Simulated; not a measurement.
# SiC: optics and band edges, part 2 of 3

Aim: levels on a fine mesh, and what follows from them: optical spectra of independent particles, band edges or the Fermi surface. Runs: cell and atoms relaxed (PAW); reference run (PAW); unstrained (PAW); all lengths changed by -0.5 % (PAW); all lengths changed by +0.5 % (PAW); z strained by -0.5 %, x and y held (PAW); z strained by +0.5 %, x and y held (PAW); equal xy, yz and zx engineering shears of -0.5 % (PAW); equal xy, yz and zx engineering shears of +0.5 % (PAW).

DFT r²SCAN.

### Step 4. Reference run, fine mesh, PAW

Input file input.yaml:

```yaml
crystal:
  lattice:
    - [3.07533628803, 0.0, 0.0]
    - [-1.53766814401, 2.66331935061, 0.0]
    - [0.0, 0.0, 5.04821682183]
  atoms:
    - { symbol: Si, position: [0.333333333333, 0.666666666667, 0.004598592983] }
    - { symbol: Si, position: [0.666666666667, 0.333333333333, 0.504598592983] }
    - { symbol: C, position: [0.333333333333, 0.666666666667, 0.380401407017] }
    - { symbol: C, position: [0.666666666667, 0.333333333333, 0.880401407017] }
kpoints:
  mp_grid: { grid: [8, 8, 6] }
scf:
  occupations: { method: fixed }
hamiltonian:
  xc: r2scan
  pseudopotentials: { kind: paw }
output:
  forces: true
  stress: true
  eigenvalues: true
  eigenstates:
    nscf_kmesh: { grid: [12, 12, 8] }
    de_dk: true
    e_range: [-9, 12.65196427582]
  optics:
    e_range: [0, 25]
    de: 0.2
    sigma: 0.15
    bands: { spectra_wanted_up_to: 25 }
    nscf_kmesh: { grid: [12, 12, 8] }
checkpoint:
  write: ck
  write_wavefunctions: false
```

Started as:

```console
> dft run input.yaml --threads 2 --pin off --max-ram 6144MiB --backend cpu --events-out ev --progress --plain --runs-dir out
```

The log of the run:

```text
Engine: dft
Pseudopotentials: kind: paw
Pseudopotential: Si, paw, valence charge 4, recommended cutoff 500 eV (meta_gga), Si.paw
Pseudopotential: C, paw, valence charge 4, recommended cutoff 500 eV (meta_gga), C.paw
Functional definition: r2SCAN
  parameter k0 = 0.174
  parameter k1 = 0.065
  parameter a1 = 4.9479
  exchange = r2scan_x(k0 = k0, k1 = k1, a1 = a1)
  correlation = r2scan_c
Crystal: 4 atoms, lattice volume = 41.348 Å³
Basis set: ecut = 500 eV, 1099 PW (Γ), exchange–correlation on 96×96×160 points (64 copies of the dense FFT grid, shifted against one another)
Bands: 12, of which v1, the nominal top of the filled ones, is band 8 counted from 1 (7 counted from 0)
Symmetry: 12 space group operations
Space group: P63mc (ITA 186), of the structure as read, at distance tolerance 3.5e-5 Å
k-points: 40 of 384 (time reversal used)
Non-local potential: Si, projectors of the file, l = 0: 2, l = 1: 2, l = 2: 2
Non-local potential: C, projectors of the file, l = 0: 2, l = 1: 2, l = 2: 1
PAW form: soft (Blöchl's): semilocal exchange-correlation on the pseudo side does not see the compensation charge
PAW frozen core: Si, regenerated for the run's functional (the file was generated under x = pbe(κ = 0.804, μ = 0.2195149727645171), c = pbe(β = 0.06672455060314922))
PAW frozen core: C, regenerated for the run's functional (the file was generated under x = pbe(κ = 0.804, μ = 0.2195149727645171), c = pbe(β = 0.06672455060314922))
PAW one-centre angular grid: Si, 302 points (default); XC on 160 Gauss nodes
PAW one-centre angular grid: C, 302 points (default); XC on 239 of its mesh's 2573 points in the sphere
Initial density: superposition of atomic densities (neutral atoms: chi_scale 0, normalization atom), corrected by the library's trained network
Initial wavefunctions: pseudopotential atomic-orbital guess
Functional: x = r2scan, c = r2scan; τ floored in thin density (d = 2e-4 eV/Å³)
SCF iter   1: F=—  HF=-1782.561061 eV  |F-HF|=—  |Δ(HF+E_count)|=         —  Δρ=5.87e-3  dr2=9.21e-3  dr2_τ=3.90e-1  ethr=1.77e-3  ⟨swp⟩=4.3  Hψ=2785  notcnv=0  defer=76
preconditioner: auto → none  [insulator: Δε(μ)=2.879 eV  Ē_g=12.762 eV  n_scr=2 (ndim 8)  ℏωp=23.1 eV  f_vac=0.000  ε∞_Penn≈4.3]
SCF iter   2: F=—  HF=-1782.650868 eV  |F-HF|=—  |Δ(HF+E_count)|=   8.98e-2  Δρ=4.03e-3  dr2=3.59e-3  dr2_τ=6.61e-5  ethr=5.76e-5  ⟨swp⟩=3.0  Hψ=1275  notcnv=0  defer=79
SCF iter   3: F=—  HF=-1782.650771 eV  |F-HF|=—  |Δ(HF+E_count)|=   9.70e-5  Δρ=1.21e-3  dr2=5.30e-4  dr2_τ=1.02e-5  ethr=2.24e-5  ⟨swp⟩=2.0  Hψ=847  notcnv=0  defer=79
SCF iter   4: F=—  HF=-1782.650825 eV  |F-HF|=—  |Δ(HF+E_count)|=   5.37e-5  Δρ=1.72e-4  dr2=8.29e-6  dr2_τ=2.30e-6  ethr=3.31e-6  ⟨swp⟩=2.1  Hψ=860  notcnv=0  defer=79
SCF iter   5: F=—  HF=-1782.650823 eV  |F-HF|=—  |Δ(HF+E_count)|=   1.94e-6  Δρ=6.11e-5  dr2=9.88e-7  dr2_τ=4.01e-8  ethr=5.18e-8  ⟨swp⟩=2.0  Hψ=785  notcnv=0
SCF iter   6: F=—  HF=-1782.650821 eV  |F-HF|=—  |Δ(HF+E_count)|=   2.12e-6  Δρ=1.93e-5  dr2=1.03e-7  dr2_τ=1.13e-9  ethr=6.17e-9  ⟨swp⟩=2.0  Hψ=800  notcnv=0
SCF iter   7: F=—  HF=-1782.650821 eV  |F-HF|=—  |Δ(HF+E_count)|=   2.41e-8  Δρ=4.16e-6  dr2=5.39e-9  dr2_τ=5.03e-11  ethr=6.42e-10  ⟨swp⟩=2.0  Hψ=800  notcnv=0
SCF iter   8: F=—  HF=-1782.650821 eV  |F-HF|=—  |Δ(HF+E_count)|=  8.39e-10  Δρ=4.14e-7  dr2=6.12e-11  dr2_τ=5.87e-13  ethr=3.37e-11  ⟨swp⟩=2.9  Hψ=791  notcnv=0
SCF iter   9: F=-1782.650821 eV  HF=-1782.650821 eV  |F-HF|=4.55e-13  |Δ(HF+E_count)|=  3.18e-12  Δρ=2.64e-8  dr2=2.55e-13  dr2_τ=4.36e-15  ethr=1.00e-12  ⟨swp⟩=7.2  Hψ=2858  notcnv=0
SCF 1 converged in 9 iterations: F = -1782.650821 eV  dr2 = 2.55e-13
NSCF: frozen V_eff on 95 k-points
Optics k sum: 0 of 95 k-points
[...]
NSCF: frozen V_eff on 95 k-points
output.optics: what the bands over the 36 summed would add to eps1, eps2 and the energy-loss function is held between a lower and an upper bound (8 Lanczos steps). eps1, eps2 and their loss function (loss_summed_bands) are given on every row as the summed bands alone make them. Along an axis, on a row where the two bounds hold the loss function to about 1 % of the greater of itself and 0.5 % of |1/eps|, its cell (loss_completed) is given, with the completed eps1 and eps2 that it is formed of (a cell that is left empty reads nan in the table and null in the record). The two bounds hold it so along every axis on all 126 rows up to 25.000 eV. The run works to bound the rows up to 25.000 eV and no higher ones: a peak of the loss function over that energy may be left empty with no warning. To have the run work for it, set output.optics.bands.spectra_wanted_up_to to a higher energy. perfect_screening_sum, loss_f_sum_n_eff and, beside carriers, perfect_screening_limit are those of loss_summed_bands: over the bounded function the two sums would run over rows that are not all bounded, and lack what the bands left out lay past the top of the energy grid. Bounded is said of the bands left out alone, which are those that the basis at basis.ecutwfc holds: it says nothing of that cutoff, of the k-point mesh, of what the sum inside its cells errs by (eps2_relative_error), of the factors of all_electron_strengths, nor of how far the SCF is converged. The bands left out are taken at the k-points, and what their mean over the points' cells stands off that by is in neither bound: the run's estimate of it, which the test of a row counts in, is 0.13 % of |eps| at the most among the values given; where the mean stood off by over 0.5 % the points' spread read 0.1 to 3 times that
SCF converged after 9 iterations
Free energy (F): -1782.650821 eV
Harris-Foulkes:  -1782.650821 eV  (|F-HF|=4.55e-13)
Internal energy: -1782.650821 eV  (E = F + TS)
E sigma→0 (E₀):  -1782.650821 eV
Fermi energy:    9.525708 eV
--- Per-component energies (eV) ---
  E_band       = 51.179058
  E_kinetic    = 272.230866
  E_local      = -208.972630  (includes V_loc(G=0)·N_el)
  E_nonlocal   = 100.679783
  E_hartree    = 65.875487
  E_xc         = -202.783233
  E_vxc        = -237.377560  (∫ρ·V_xc dr)
  E_paw        = -1240.569680  (= ΣΔE_a)
  E_vpaw       = -18.274574  (= ΣTr[D̂ρ^β])
  E_aug_tail   = 0.000016  (compensation charges beyond the density's cutoff)
  E_vtau       = 11.142175  (kinetic-family band-sum trace: ∫τ·v_τ [+ j·A + Jᵃ·Aᵃ] dr)
  E_ewald      = -568.909017
  E_core_change = -0.202413  (= ΣΔE_core)
  E_smearing   = -0.000000  (= −TS)
  E_closure    = 0.000000  (closes the sum)
  Σ components = -1782.650821   (vs F -1782.650821, Δ=0.00e0)
--- Forces (eV/Å), atoms counted from 1 ---
  atom   1  Si     0.00000000    -0.00000000    -0.00068852
  atom   2  Si    -0.00000000     0.00000000    -0.00068852
  atom   3  C      0.00000000    -0.00000000     0.00069211
  atom   4  C     -0.00000000     0.00000000     0.00069211
  max |Σ_I F_I| component: 7.17e-6 eV/Å
--- Stress (GPa, compression-positive) ---
        0.005212      -0.000000       0.000000
        0.000000       0.005212       0.000000
        0.000000       0.000000      -0.011429
  P = ⅓ Tr σ = -0.0003 GPa (-0.003 kbar)
--- Band table (eV; the first three rows and the last of 40) ---
  k-point 0: bands = ["-6.8292", "-3.2016", "0.5328", "8.1429", "8.1429", "9.4132", "9.5257", "9.5257", "14.8907", "16.2749", "16.7160", "16.7160"]
  k-point 1: bands = ["-6.6885", "-3.7328", "1.2944", "8.2226", "8.2226", "8.6456", "9.4178", "9.4178", "15.0207", "16.7596", "16.7596", "16.8567"]
  k-point 2: bands = ["-6.2710", "-4.7005", "2.9380", "6.9142", "8.4485", "8.4485", "9.1356", "9.1356", "15.4033", "16.7717", "16.9646", "16.9646"]
  k-point 39: bands = ["-2.1044", "-2.1044", "1.4571", "1.4571", "4.1120", "4.1120", "7.6481", "7.6481", "14.8089", "14.8089", "16.4679", "16.4679"]
--- Fermi surface from the table of eigenstates not read: on its mesh, or on one of the eight of every second point, the electrons fill whole bands (an insulator's do; a metal wants a denser output.eigenstates.nscf_kmesh) ---
```

It took 83 s on 2 threads of Arm Neoverse V1, shared host; peak memory 0.85 GiB.

Dielectric function (mesh 12×12×8, lines of 0.15 eV; smoothed further over energy, so single values depart from the program's file; independent particles, no excitons); n, R and the loss function are for light polarised along x:

| E (eV) | Re εxx | Im εxx | Re εzz | Im εzz | n | R | loss |
| --- | --- | --- | --- | --- | --- | --- | --- |
| 1.0 | 6.58 | 0.00 | 6.92 | 0.00 | 2.57 | 0.193 | 0.000 |
| 2.0 | 6.87 | 0.00 | 7.25 | 0.00 | 2.62 | 0.200 | 0.000 |
| 3.0 | 7.43 | 0.00 | 7.91 | 0.00 | 2.73 | 0.215 | 0.000 |
| 4.0 | 8.50 | 0.00 | 9.23 | 0.00 | 2.92 | 0.239 | 0.000 |
| 5.0 | 11.11 | 0.08 | 12.84 | 0.01 | 3.33 | 0.290 | 0.001 |
| 6.0 | 15.71 | 3.96 | 15.71 | 9.63 | 3.99 | 0.366 | 0.015 |
| 7.0 | 9.89 | 18.80 | 5.51 | 16.08 | 3.95 | 0.476 | 0.042 |
| 8.0 | 2.45 | 10.39 | 6.61 | 11.61 | 2.56 | 0.390 | 0.091 |
| 9.0 | -2.31 | 11.94 | -3.01 | 12.90 | 2.22 | 0.495 | 0.081 |
| 10.0 | -4.39 | 8.33 | -5.00 | 6.38 | 1.59 | 0.533 | 0.094 |
| 11.0 | -4.17 | 4.89 | -3.66 | 4.64 | 1.06 | 0.555 | 0.118 |
| 12.0 | -3.06 | 3.53 | -3.34 | 3.43 | 0.90 | 0.519 | 0.162 |
| 13.0 | -2.77 | 2.47 | -2.56 | 2.44 | 0.69 | 0.548 | 0.180 |
| 14.0 | -2.30 | 1.83 | -2.25 | 1.83 | 0.57 | 0.554 | 0.212 |
| 15.0 | -1.86 | 1.35 | -1.91 | 1.24 | 0.47 | 0.557 | 0.256 |
| 16.0 | -1.50 | 0.98 | -1.43 | 0.83 | 0.38 | 0.571 | 0.304 |
| 17.0 | -1.18 | 0.75 | -1.05 | 0.68 | 0.33 | 0.569 | 0.382 |
| 18.0 | -0.91 | 0.54 | -0.80 | 0.57 | 0.27 | 0.582 | 0.481 |
| 19.0 | -0.65 | 0.40 | -0.62 | 0.44 | 0.24 | 0.573 | 0.690 |
| 20.0 | -0.46 | 0.33 | -0.40 | 0.35 | 0.23 | 0.540 | 1.045 |
| 21.0 | -0.27 | 0.23 | -0.24 | 0.30 | 0.20 | 0.536 | 1.807 |
| 22.0 | -0.09 | 0.20 | -0.10 | 0.29 | 0.25 | 0.420 | 4.157 |
| 23.0 | 0.06 | 0.18 | -0.01 | 0.21 | 0.36 | 0.249 | 4.862 |
| 24.0 | 0.15 | 0.20 | 0.10 | 0.19 | 0.45 | 0.164 | 3.152 |
| 25.0 | 0.24 | 0.22 | 0.20 | 0.21 | 0.53 | 0.111 | 2.105 |

On the fine mesh the gap is 2.652 eV and the least direct gap 4.476 eV.

### Step 5. Reference run, band extrema, PAW

Input file input.yaml:

```yaml
crystal:
  lattice:
    - [3.07533628803, 0.0, 0.0]
    - [-1.53766814401, 2.66331935061, 0.0]
    - [0.0, 0.0, 5.04821682183]
  atoms:
    - { symbol: Si, position: [0.333333333333, 0.666666666667, 0.004598592983] }
    - { symbol: Si, position: [0.666666666667, 0.333333333333, 0.504598592983] }
    - { symbol: C, position: [0.333333333333, 0.666666666667, 0.380401407017] }
    - { symbol: C, position: [0.666666666667, 0.333333333333, 0.880401407017] }
kpoints:
  mp_grid: { grid: [8, 8, 6] }
scf:
  occupations: { method: fixed }
hamiltonian:
  xc: r2scan
  pseudopotentials: { kind: paw }
output:
  eigenstates:
    kpoints:
      - [0.333333333, 0.333333333, 0.0]
      - [0.335780608, 0.332109696, 0.0]
      - [0.338227883, 0.330886058, 0.0]
      - [0.343122433, 0.328438784, 0.0]
      - [0.330886058, 0.334556971, 0.0]
      - [0.328438784, 0.335780608, 0.0]
      - [0.323544234, 0.338227883, 0.0]
      - [0.333333333, 0.335452736, 0.0]
      - [0.333333333, 0.337572138, 0.0]
      - [0.333333333, 0.341810942, 0.0]
      - [0.333333333, 0.331213931, 0.0]
      - [0.333333333, 0.329094529, 0.0]
      - [0.333333333, 0.324855725, 0.0]
      - [0.333333333, 0.333333333, 0.004017243]
      - [0.333333333, 0.333333333, 0.008034487]
      - [0.333333333, 0.333333333, 0.016068973]
      - [0.333333333, 0.333333333, -0.004017243]
      - [0.333333333, 0.333333333, -0.008034487]
      - [0.333333333, 0.333333333, -0.016068973]
      - [0.335063818, 0.333966735, 0.0]
      - [0.336794303, 0.334600136, 0.0]
      - [0.340255272, 0.335866939, 0.0]
      - [0.331602849, 0.332699932, 0.0]
      - [0.329872364, 0.332066531, 0.0]
      - [0.326411395, 0.330799728, 0.0]
      - [0.335063818, 0.332468091, 0.00284062]
      - [0.336794303, 0.331602849, 0.00568124]
      - [0.340255272, 0.329872364, 0.01136248]
      - [0.331602849, 0.334198576, -0.00284062]
      - [0.329872364, 0.335063818, -0.00568124]
      - [0.326411395, 0.336794303, -0.01136248]
      - [0.333333333, 0.334831977, 0.00284062]
      - [0.333333333, 0.336330621, 0.00568124]
      - [0.333333333, 0.339327908, 0.01136248]
      - [0.334746268, 0.333850503, 0.002319357]
      - [0.336159203, 0.334367673, 0.004638713]
      - [0.338985073, 0.335402013, 0.009277426]
      - [0.331920399, 0.332816163, -0.002319357]
      - [0.330507464, 0.332298993, -0.004638713]
      - [0.327681594, 0.331264653, -0.009277426]
      - [0.0, -0.5, 0.0]
      - [0.002447275, -0.501223637, 0.0]
      - [0.00489455, -0.502447275, 0.0]
      - [0.009789099, -0.50489455, 0.0]
      - [0.0, -0.497880598, 0.0]
      - [0.0, -0.495761196, 0.0]
      - [0.0, -0.491522391, 0.0]
      - [0.0, -0.5, 0.004017243]
      - [0.0, -0.5, 0.008034487]
      - [0.0, -0.5, 0.016068973]
      - [0.001730485, -0.499366599, 0.0]
      - [0.003460969, -0.498733197, 0.0]
      - [0.006921939, -0.497466395, 0.0]
      - [0.001730485, -0.500865242, 0.00284062]
      - [0.003460969, -0.501730485, 0.00568124]
      - [0.006921939, -0.503460969, 0.01136248]
      - [0.0, -0.498501356, 0.00284062]
      - [0.0, -0.497002713, 0.00568124]
      - [0.0, -0.494005425, 0.01136248]
      - [0.001412935, -0.49948283, 0.002319357]
      - [0.00282587, -0.49896566, 0.004638713]
      - [0.005651739, -0.49793132, 0.009277426]
      - [0.0, -0.500000002, 0.364304364]
      - [0.002447275, -0.501223639, 0.364304364]
      - [0.00489455, -0.502447276, 0.364304364]
      - [0.009789099, -0.504894551, 0.364304364]
      - [-0.002447275, -0.498776364, 0.364304364]
      - [-0.00489455, -0.497552727, 0.364304364]
      - [-0.009789099, -0.495105452, 0.364304364]
      - [0.0, -0.497880599, 0.364304364]
      - [0.0, -0.495761197, 0.364304364]
      - [0.0, -0.491522393, 0.364304364]
      - [0.0, -0.502119404, 0.364304364]
      - [0.0, -0.504238806, 0.364304364]
      - [0.0, -0.50847761, 0.364304364]
      - [0.0, -0.500000002, 0.368321608]
      - [0.0, -0.500000002, 0.372338851]
      - [0.0, -0.500000002, 0.380373338]
      - [0.0, -0.500000002, 0.360287121]
      - [0.0, -0.500000002, 0.356269878]
      - [0.0, -0.500000002, 0.348235391]
      - [0.001730485, -0.4993666, 0.364304364]
      - [0.003460969, -0.498733199, 0.364304364]
      - [0.006921939, -0.497466396, 0.364304364]
      - [0.001730485, -0.500865244, 0.367144984]
      - [0.003460969, -0.501730486, 0.369985604]
      - [0.006921939, -0.503460971, 0.375666844]
      - [-0.001730485, -0.499134759, 0.361463744]
      - [-0.003460969, -0.498269517, 0.358623124]
      - [-0.006921939, -0.496539032, 0.352941884]
      - [0.0, -0.498501358, 0.367144984]
      - [0.0, -0.497002714, 0.369985604]
      - [0.0, -0.494005427, 0.375666844]
      - [0.0, -0.501498645, 0.361463744]
      - [0.0, -0.502997289, 0.358623124]
      - [0.0, -0.505994576, 0.352941884]
      - [0.001412935, -0.499482832, 0.366623721]
      - [0.00282587, -0.498965662, 0.368943077]
      - [0.005651739, -0.497931322, 0.37358179]
      - [-0.001412935, -0.500517172, 0.361985008]
      - [-0.00282587, -0.501034342, 0.359665651]
      - [-0.005651739, -0.502068682, 0.355026938]
      - [0.0, 0.0, 0.0]
      - [0.002447275, -0.001223637, 0.0]
      - [0.00489455, -0.002447275, 0.0]
      - [0.009789099, -0.00489455, 0.0]
      - [0.0, 0.002119402, 0.0]
      - [0.0, 0.004238804, 0.0]
      - [0.0, 0.008477609, 0.0]
      - [0.0, 0.0, 0.004017243]
      - [0.0, 0.0, 0.008034487]
      - [0.0, 0.0, 0.016068973]
      - [0.001730485, 0.000633401, 0.0]
      - [0.003460969, 0.001266803, 0.0]
      - [0.006921939, 0.002533605, 0.0]
      - [0.001730485, -0.000865242, 0.00284062]
      - [0.003460969, -0.001730485, 0.00568124]
      - [0.006921939, -0.003460969, 0.01136248]
      - [0.0, 0.001498644, 0.00284062]
      - [0.0, 0.002997287, 0.00568124]
      - [0.0, 0.005994575, 0.01136248]
      - [0.001412935, 0.00051717, 0.002319357]
      - [0.00282587, 0.00103434, 0.004638713]
      - [0.005651739, 0.00206868, 0.009277426]
    de_dk: true
    e_range: [-3, 5.651558895408]
checkpoint:
  read: ck
```

Started as:

```console
> dft run input.yaml --threads 2 --pin off --max-ram 6144MiB --backend cpu --events-out ev --progress --plain --runs-dir out
```

The log of the run, shortened:

```text
[...]
[... 4 set-up lines as earlier in the session ...]
[...]
Crystal: 4 atoms, lattice volume = 41.348 Å³
Basis set: ecut = 500 eV, 1099 PW (Γ), exchange–correlation on 96×96×160 points (64 copies of the dense FFT grid, shifted against one another)
[...]
NSCF: frozen V_eff on 124 k-points
SCF converged after 3 iterations
Free energy (F): -1782.650821 eV
[...]
E sigma→0 (E₀):  -1782.650821 eV
Fermi energy:    9.525707 eV
[...]
--- Band table (eV; the first three rows and the last of 40) ---
  k-point 0: bands = ["-6.8292", "-3.2016", "0.5328", "8.1429", "8.1429", "9.4132", "9.5257", "9.5257", "14.8907", "16.2749", "16.7160", "16.7160"]
[...]
```

Run time: 7.1 s. Hardware: 2 threads of Arm Neoverse V1, shared host; peak memory 0.37 GiB.

Band extrema and masses (electron masses, negative for holes; branches count from the edge):

| side | k | valleys | level (eV) | direction | branch | mass |
| --- | --- | --- | --- | --- | --- | --- |
| conduction | K | 2 | 2.652 | 100 | 1 | 0.428 |
| conduction | K | 2 | 2.652 | 010 | 1 | 0.428 |
| conduction | K | 2 | 2.652 | 001 | 1 | 0.258 |
| conduction | K | 2 | 2.652 | 110 | 1 | 0.428 |
| conduction | K | 2 | 2.652 | 111 | 1 | 0.351 |
| conduction | M | 3 | 3.221 | 100 | 1 | 0.137 |
| conduction | M | 3 | 3.221 | 010 | 1 | 0.924 |
| conduction | M | 3 | 3.221 | 001 | 1 | 1.038 |
| conduction | M | 3 | 3.221 | 110 | 1 | 0.239 |
| conduction | M | 3 | 3.221 | 111 | 1 | 0.322 |
| conduction | (0.000, -0.500, 0.364) | 6 | 3.402 | 100 | 1 | 0.314 |
| conduction | (0.000, -0.500, 0.364) | 6 | 3.817 | 100 | 2 | 0.160 |
| conduction | (0.000, -0.500, 0.364) | 6 | 3.402 | 010 | 1 | 6.562 |
| conduction | (0.000, -0.500, 0.364) | 6 | 3.817 | 010 | 2 | 0.413 |
| conduction | (0.000, -0.500, 0.364) | 6 | 3.402 | 001 | 1 | 0.268 |
| conduction | (0.000, -0.500, 0.364) | 6 | 3.817 | 001 | 2 | -0.520 |
| conduction | (0.000, -0.500, 0.364) | 6 | 3.402 | 110 | 1 | 0.600 |
| conduction | (0.000, -0.500, 0.364) | 6 | 3.817 | 110 | 2 | 0.231 |
| conduction | (0.000, -0.500, 0.364) | 6 | 3.402 | 111 | 1 | 0.424 |
| conduction | (0.000, -0.500, 0.364) | 6 | 3.817 | 111 | 2 | 0.445 |
| valence | Γ | 1 | 0.000 | 100 | 1 | -2.308 |
| valence | Γ | 1 | 0.000 | 100 | 2 | -0.307 |
| valence | Γ | 1 | -0.113 | 100 | 3 | -1.320 |
| valence | Γ | 1 | 0.000 | 010 | 1 | -2.310 |
| valence | Γ | 1 | 0.000 | 010 | 2 | -0.307 |
| valence | Γ | 1 | -0.113 | 010 | 3 | -1.320 |

### Step 6. Unstrained, PAW

Input file input.yaml:

```yaml
crystal:
  lattice:
    - [3.07533628803, 0.0, 0.0]
    - [-1.53766814401, 2.66331935061, 0.0]
    - [0.0, 0.0, 5.04821682183]
  atoms:
    - { symbol: Si, position: [0.333333333333, 0.666666666667, 0.004598592983] }
    - { symbol: Si, position: [0.666666666667, 0.333333333333, 0.504598592983] }
    - { symbol: C, position: [0.333333333333, 0.666666666667, 0.380401407017] }
    - { symbol: C, position: [0.666666666667, 0.333333333333, 0.880401407017] }
kpoints:
  mp_grid: { grid: [8, 8, 6] }
scf:
  occupations: { method: fixed }
  convergence: { dr2_threshold: 1.0e-10 }
hamiltonian:
  xc: r2scan
  pseudopotentials: { kind: paw }
output:
  forces: true
  stress: true
  eigenstates:
    kpoints:
      - [0.0, 0.0, 0.0]
      - [-0.666666667, 0.333333333, 0.0]
      - [0.5, -0.5, 0.0]
      - [0.0, 0.5, 0.0]
      - [0.5, 0.0, 0.0]
      - [0.500000002, -0.500000002, -0.364304364]
      - [0.0, 0.500000002, -0.364304364]
      - [0.500000002, 0.0, -0.364304364]
      - [0.0, 0.0, -0.5]
      - [-0.5, 0.0, -0.5]
      - [-0.5, 0.5, -0.5]
      - [0.0, -0.5, -0.5]
  eigenvalues: true
```

Started as:

```console
> dft run input.yaml --threads 2 --pin off --max-ram 6144MiB --backend cpu --events-out ev --progress --plain --runs-dir out
```

The log of the run, shortened:

```text
[...]
[... 4 set-up lines as earlier in the session ...]
[...]
Crystal: 4 atoms, lattice volume = 41.348 Å³
Basis set: ecut = 500 eV, 1099 PW (Γ), exchange–correlation on 96×96×160 points (64 copies of the dense FFT grid, shifted against one another)
[...]
  atom   4  C     -0.00000000     0.00000000     0.00069208
[...]
--- Stress (GPa, compression-positive) ---
        0.005225       0.000000       0.000000
       -0.000000       0.005225       0.000000
        0.000000       0.000000      -0.011419
  P = ⅓ Tr σ = -0.0003 GPa (-0.003 kbar)
--- Band table (eV; the first three rows and the last of 40) ---
  k-point 0: bands = ["-6.8292", "-3.2016", "0.5328", "8.1429", "8.1429", "9.4132", "9.5257", "9.5257", "14.8907", "16.2749", "16.7160", "16.7160"]
[...]
```

It took 4.3 s on 2 threads of Arm Neoverse V1, shared host; peak memory 0.41 GiB.

Gap on the 8×8×6 mesh: 2.9087 eV.

[end of part 2 of 3]
